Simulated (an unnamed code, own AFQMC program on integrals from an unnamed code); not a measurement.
# AlGeH₂ (doublet): quantum Monte Carlo beside coupled cluster at distance Ge1–Al2 = 2.514 Å, cc-pVDZ, part 2 of 2

unnamed code, Gaussian basis, and an in-house AFQMC program on its integrals; all values are calculated; cc-pVDZ, frozen cores. The steps go on from the part before.

## (13) CCSDT(Q) on ROHF

in.yaml

```yaml
crystal:
  periodic: [false, false, false]
  atoms:
    - {symbol: Ge, position_ang: [0.000000, 0.000000, 0.733436]}
    - {symbol: Al, position_ang: [0.000000, 0.000000, -1.780769]}
    - {symbol: H, position_ang: [0.000000, -1.374627, -2.593847]}
    - {symbol: H, position_ang: [0.000000, 1.374627, -2.593847]}
basis:
  gaussian: {orbitals: cc-pVDZ}
magnetization: {spin_polarized: false, initial_magnetization: 1}
correlation: {method: ccsdt_q, electrons: outside_noble_gas}
```

Started as:

```bash
$ dft run in.yaml --threads 1 --pin off --events-out ev --progress --plain --max-ram 1382MiB
```

Output, shortened:

```text
Functional definition: HF
  name "HF"
  cite "Fock, Z. Phys. 61, 126 (1930) doi:10.1007/BF01340294"
  parent pbe
[...]
1050 factors; integrals over basis functions are off by at most 2.1e-7 eV
[...]
mean field -63085.84170313 eV, -2318.3619214708 hartree, gradient 8.5e-7 eV, S^2 0.750000; 10 other end points of the search recorded, 0 dependent functions left out
[...]
determinant -63085.84170313 eV, -2318.3619214708 hartree, with singles and doubles -63090.12584267 eV, -2318.5193606949 hartree
determinant -63085.51371065 eV, -2318.3498679694 hartree, with singles and doubles -63089.77162742 eV, -2318.5063435246 hartree
determinant -63084.36007779 eV, -2318.3074727439 hartree, with singles and doubles -63088.81780272 eV, -2318.4712911133 hartree
determinant -63083.45206271 eV, -2318.2741038050 hartree, with singles and doubles -63087.83307510 eV, -2318.4351030409 hartree
determinant -63085.84170313 eV, -2318.3619214708 hartree, with singles and doubles -63090.12584396 eV, -2318.5193607425 hartree
determinant -63085.51371065 eV, -2318.3498679694 hartree, with singles and doubles -63089.77190603 eV, -2318.5063537634 hartree
19 core orbitals not correlated: weight in the atoms' cores, before any rotation towards them, 1.000 or more for the frozen orbitals, at most 0.000 for the correlated occupied ones
reference -63085.84170313 eV, -2318.3619214708 hartree; 5, 4 occupied and 31, 32 virtual orbitals, 1050 factors
second order -3.24919934 eV of doubles, -0.04455911 eV of singles
cycle   1  -3.98618989 eV  change   -6.9e-1 eV  update   8.0e-2
[...]
cycle  17  -4.41922298 eV  change    9.6e-7 eV  update   6.6e-7
perturbative correction -0.00536339 eV, -0.0001971010 hartree
Total energy: -63090.26628950 eV, -2318.5245220208 hartree
```

Wall time 19 s (1 thread of Arm Neoverse V2, shared host).

From the report: correlation -4.4246 eV; T1 0.021; largest double amplitude 0.09.

## (14) Phaseless AFQMC, CISD trial on ROHF

It reads the integrals that the CCSD(T) run on this determinant wrote.

Started as:

```bash
$ afqmc ham --method phaseless --trial cisd --walkers 60 --populations 1 --least-time 40 --time-step 0.005 --steps-per-block 50 --equilibration-blocks 28 --max-blocks 300 --target-error 0.00036 --factor-cut 1e-05 --start spin_pure --seed 3371 --release-times 0.24,0.51,0.99,1.62,2.4 --release-step 0.03 --release-every 4 --taylor-order 6
```

Output:

```text
orbitals 36  electrons 5 4  factors 271 of 595
reference energy -2318.36191977 Eh
CCSD correlation -0.15743922 Eh in 12 cycles, weight of the determinant in the CISD state 0.8771
energy of the start -2318.519356 Eh
 block  time / (1/Eh)  mean weight  energy / Eh
     1     0.250  1.0006  -2318.517320
     2     0.500  1.0011  -2318.517280
     3     0.750  1.0009  -2318.518118
     4     1.000  1.0003  -2318.518897
     5     1.250  1.0001  -2318.518624
     6     1.500  0.9988  -2318.519087
     7     1.750  0.9997  -2318.519637
     8     2.000  0.9994  -2318.520610
     9     2.250  0.9974  -2318.521219
    10     2.500  1.0005  -2318.521646
    13     3.250  0.9996  -2318.520990
    17     4.250  1.0008  -2318.526077
    21     5.250  0.9989  -2318.527920
    25     6.250  0.9996  -2318.523496
    29     7.250  0.9991  -2318.524254
    33     8.250  0.9986  -2318.523072
    37     9.250  0.9996  -2318.520848
    41    10.250  0.9996  -2318.523549
    45    11.250  1.0003  -2318.524053
    49    12.250  1.0001  -2318.526628
    53    13.250  0.9999  -2318.528301
    57    14.250  0.9994  -2318.525184
    61    15.250  0.9996  -2318.523587
    65    16.250  0.9990  -2318.522414
    69    17.250  0.9999  -2318.527453
    73    18.250  0.9996  -2318.524943
    77    19.250  0.9991  -2318.526345
    81    20.250  1.0004  -2318.524424
    85    21.250  1.0001  -2318.523331
    89    22.250  1.0002  -2318.521539
    93    23.250  0.9993  -2318.523884
    97    24.250  1.0011  -2318.523920
   101    25.250  1.0001  -2318.524682
   105    26.250  1.0008  -2318.529060
   109    27.250  1.0006  -2318.523575
   113    28.250  0.9994  -2318.524331
   117    29.250  0.9996  -2318.522448
   121    30.250  1.0007  -2318.523413
   125    31.250  0.9999  -2318.523390
   129    32.250  0.9994  -2318.520918
   133    33.250  0.9997  -2318.525638
   137    34.250  1.0007  -2318.525492
   141    35.250  1.0009  -2318.525691
   145    36.250  0.9994  -2318.527549
   149    37.250  1.0024  -2318.527646
   153    38.250  1.0000  -2318.526166
   157    39.250  1.0014  -2318.526032
   161    40.250  1.0002  -2318.520685
   165    41.250  1.0001  -2318.522734
   169    42.250  0.9987  -2318.525433
   173    43.250  0.9981  -2318.523017
   177    44.250  1.0003  -2318.524314
   181    45.250  0.9989  -2318.522827
   185    46.250  1.0005  -2318.523498
blocks merged  error / Eh  count
     1  0.000188  160
     2  0.000239  80
     4  0.000295  40
     8  0.000301  20
    16  0.000305  10
released: time / (1/Eh)  energy / Eh  error  mean overlap
  0.24  -2318.524999  0.000352  0.9927
  0.51  -2318.525250  0.000355  0.9743
  0.99  -2318.524933  0.000331  0.9842
  1.62  -2318.524643  0.000296  0.9812
  2.40  -2318.524321  0.000505  0.9934
energy -2318.524801 +/- 0.000301 Eh
```

Energy -63090.2739 ± 0.0082 eV. Caveats: constraint bias not in the error.

## (15) Free-projection AFQMC, CISD trial on ROHF

It reads the integrals that the CCSD(T) run on this determinant wrote.

Started as:

```bash
$ afqmc ham --method free --trial cisd --walkers 60 --time-step 0.03 --max-blocks 80 --target-error 0.00036 --factor-cut 1e-05 --seed 2562 --times 0,0.3,0.6,1.2,1.8,2.4,3.6,4.8,6 --taylor-order 8
```

Output:

```text
orbitals 36  electrons 5 4  factors 271 of 595
reference energy -2318.36191977 Eh
CCSD correlation -0.15743922 Eh in 12 cycles, weight of the determinant in the CISD state 0.8771
repeat  energy at the last time / Eh  error
    10  -2318.524818  0.001388
    20  -2318.524846  0.000765
    30  -2318.524696  0.000605
    40  -2318.525129  0.000559
    50  -2318.524917  0.000470
    60  -2318.524648  0.000471
    70  -2318.524759  0.000440
    80  -2318.524690  0.000403
time / (1/Eh)  energy / Eh  error  mean overlap
  0.00  -2318.519609  0.000082  1.1426
  0.30  -2318.521616  0.000096  1.1393
  0.60  -2318.522606  0.000115  1.1422
  1.20  -2318.523632  0.000113  1.1439
  1.80  -2318.523759  0.000139  1.1717
  2.40  -2318.523876  0.000180  1.1864
  3.60  -2318.524627  0.000244  1.1584
  4.80  -2318.524938  0.000373  1.1724
  6.00  -2318.524690  0.000403  1.1385
energy -2318.524690 +/- 0.000403 Eh
```

Energy -63090.2709 ± 0.0110 eV. Caveats: remainder of the start not in the error.

## (16) All levels side by side

On the UHF determinant, counted from CCSDT(Q) (a yardstick, not exact):

| level | energy (eV) | from CCSDT(Q) (kJ/mol) | statistical error (kJ/mol) |
| --- | --- | --- | --- |
| HF | -63085.9833 | +413.2 |  |
| MP2 | -63089.0250 | +119.8 |  |
| CCSD | -63090.1166 | +14.4 |  |
| CCSD(T) | -63090.2241 | +4.1 |  |
| CCSDT(Q) | -63090.2662 | 0.0 |  |
| Free-projection AFQMC, CISD trial, step 0.03, 60 walkers | -63090.2539 | +1.2 | 1.7 |

On the ROHF determinant, counted from CCSDT(Q) (a yardstick, not exact):

| level | energy (eV) | from CCSDT(Q) (kJ/mol) | statistical error (kJ/mol) |
| --- | --- | --- | --- |
| HF | -63085.8417 | +426.9 |  |
| MP2 | -63089.1354 | +109.1 |  |
| CCSD | -63090.1258 | +13.6 |  |
| CCSD(T) | -63090.2308 | +3.4 |  |
| CCSDT(Q) | -63090.2663 | 0.0 |  |
| Phaseless AFQMC, CISD trial, step 0.005, 60 walkers | -63090.2739 | -0.7 | 0.8 |
| Free-projection AFQMC, CISD trial, step 0.03, 60 walkers | -63090.2709 | -0.4 | 1.1 |

The functionals' totals stand on their own zeros and serve differences with other points: PBE -63132.278 eV; r2SCAN -63143.523 eV; PBE0 -63134.431 eV; B3LYP -63146.723 eV; wB97M-V -63141.023 eV; B2PLYP -63130.028 eV.

## (17) Outcome

The summary covers parts 1 to 2.

| quantity | value |
| --- | --- |
| CCSD(T) on UHF from CCSDT(Q) | +4.1 kJ/mol |
| Free-projection AFQMC, CISD trial on UHF from CCSDT(Q) | +1.2 ± 1.7 kJ/mol |
| CCSD(T) on ROHF from CCSDT(Q) | +3.4 kJ/mol |
| Phaseless AFQMC, CISD trial on ROHF from CCSDT(Q) | -0.7 ± 0.8 kJ/mol |
| Free-projection AFQMC, CISD trial on ROHF from CCSDT(Q) | -0.4 ± 1.1 kJ/mol |

**Reading.** Free projection has no constraint; at the last time it gives +1.2 ± 1.7 kJ/mol, and from a start that isn't spin pure other spins can mix in. On ROHF the phaseless walk with the CISD trial lies -0.7 kJ/mol from CCSDT(Q), within three error bars. Free projection has no constraint; at the last time it gives -0.4 ± 1.1 kJ/mol. Error bars are statistical and leave out the constraint, the time step and what remains of the start.
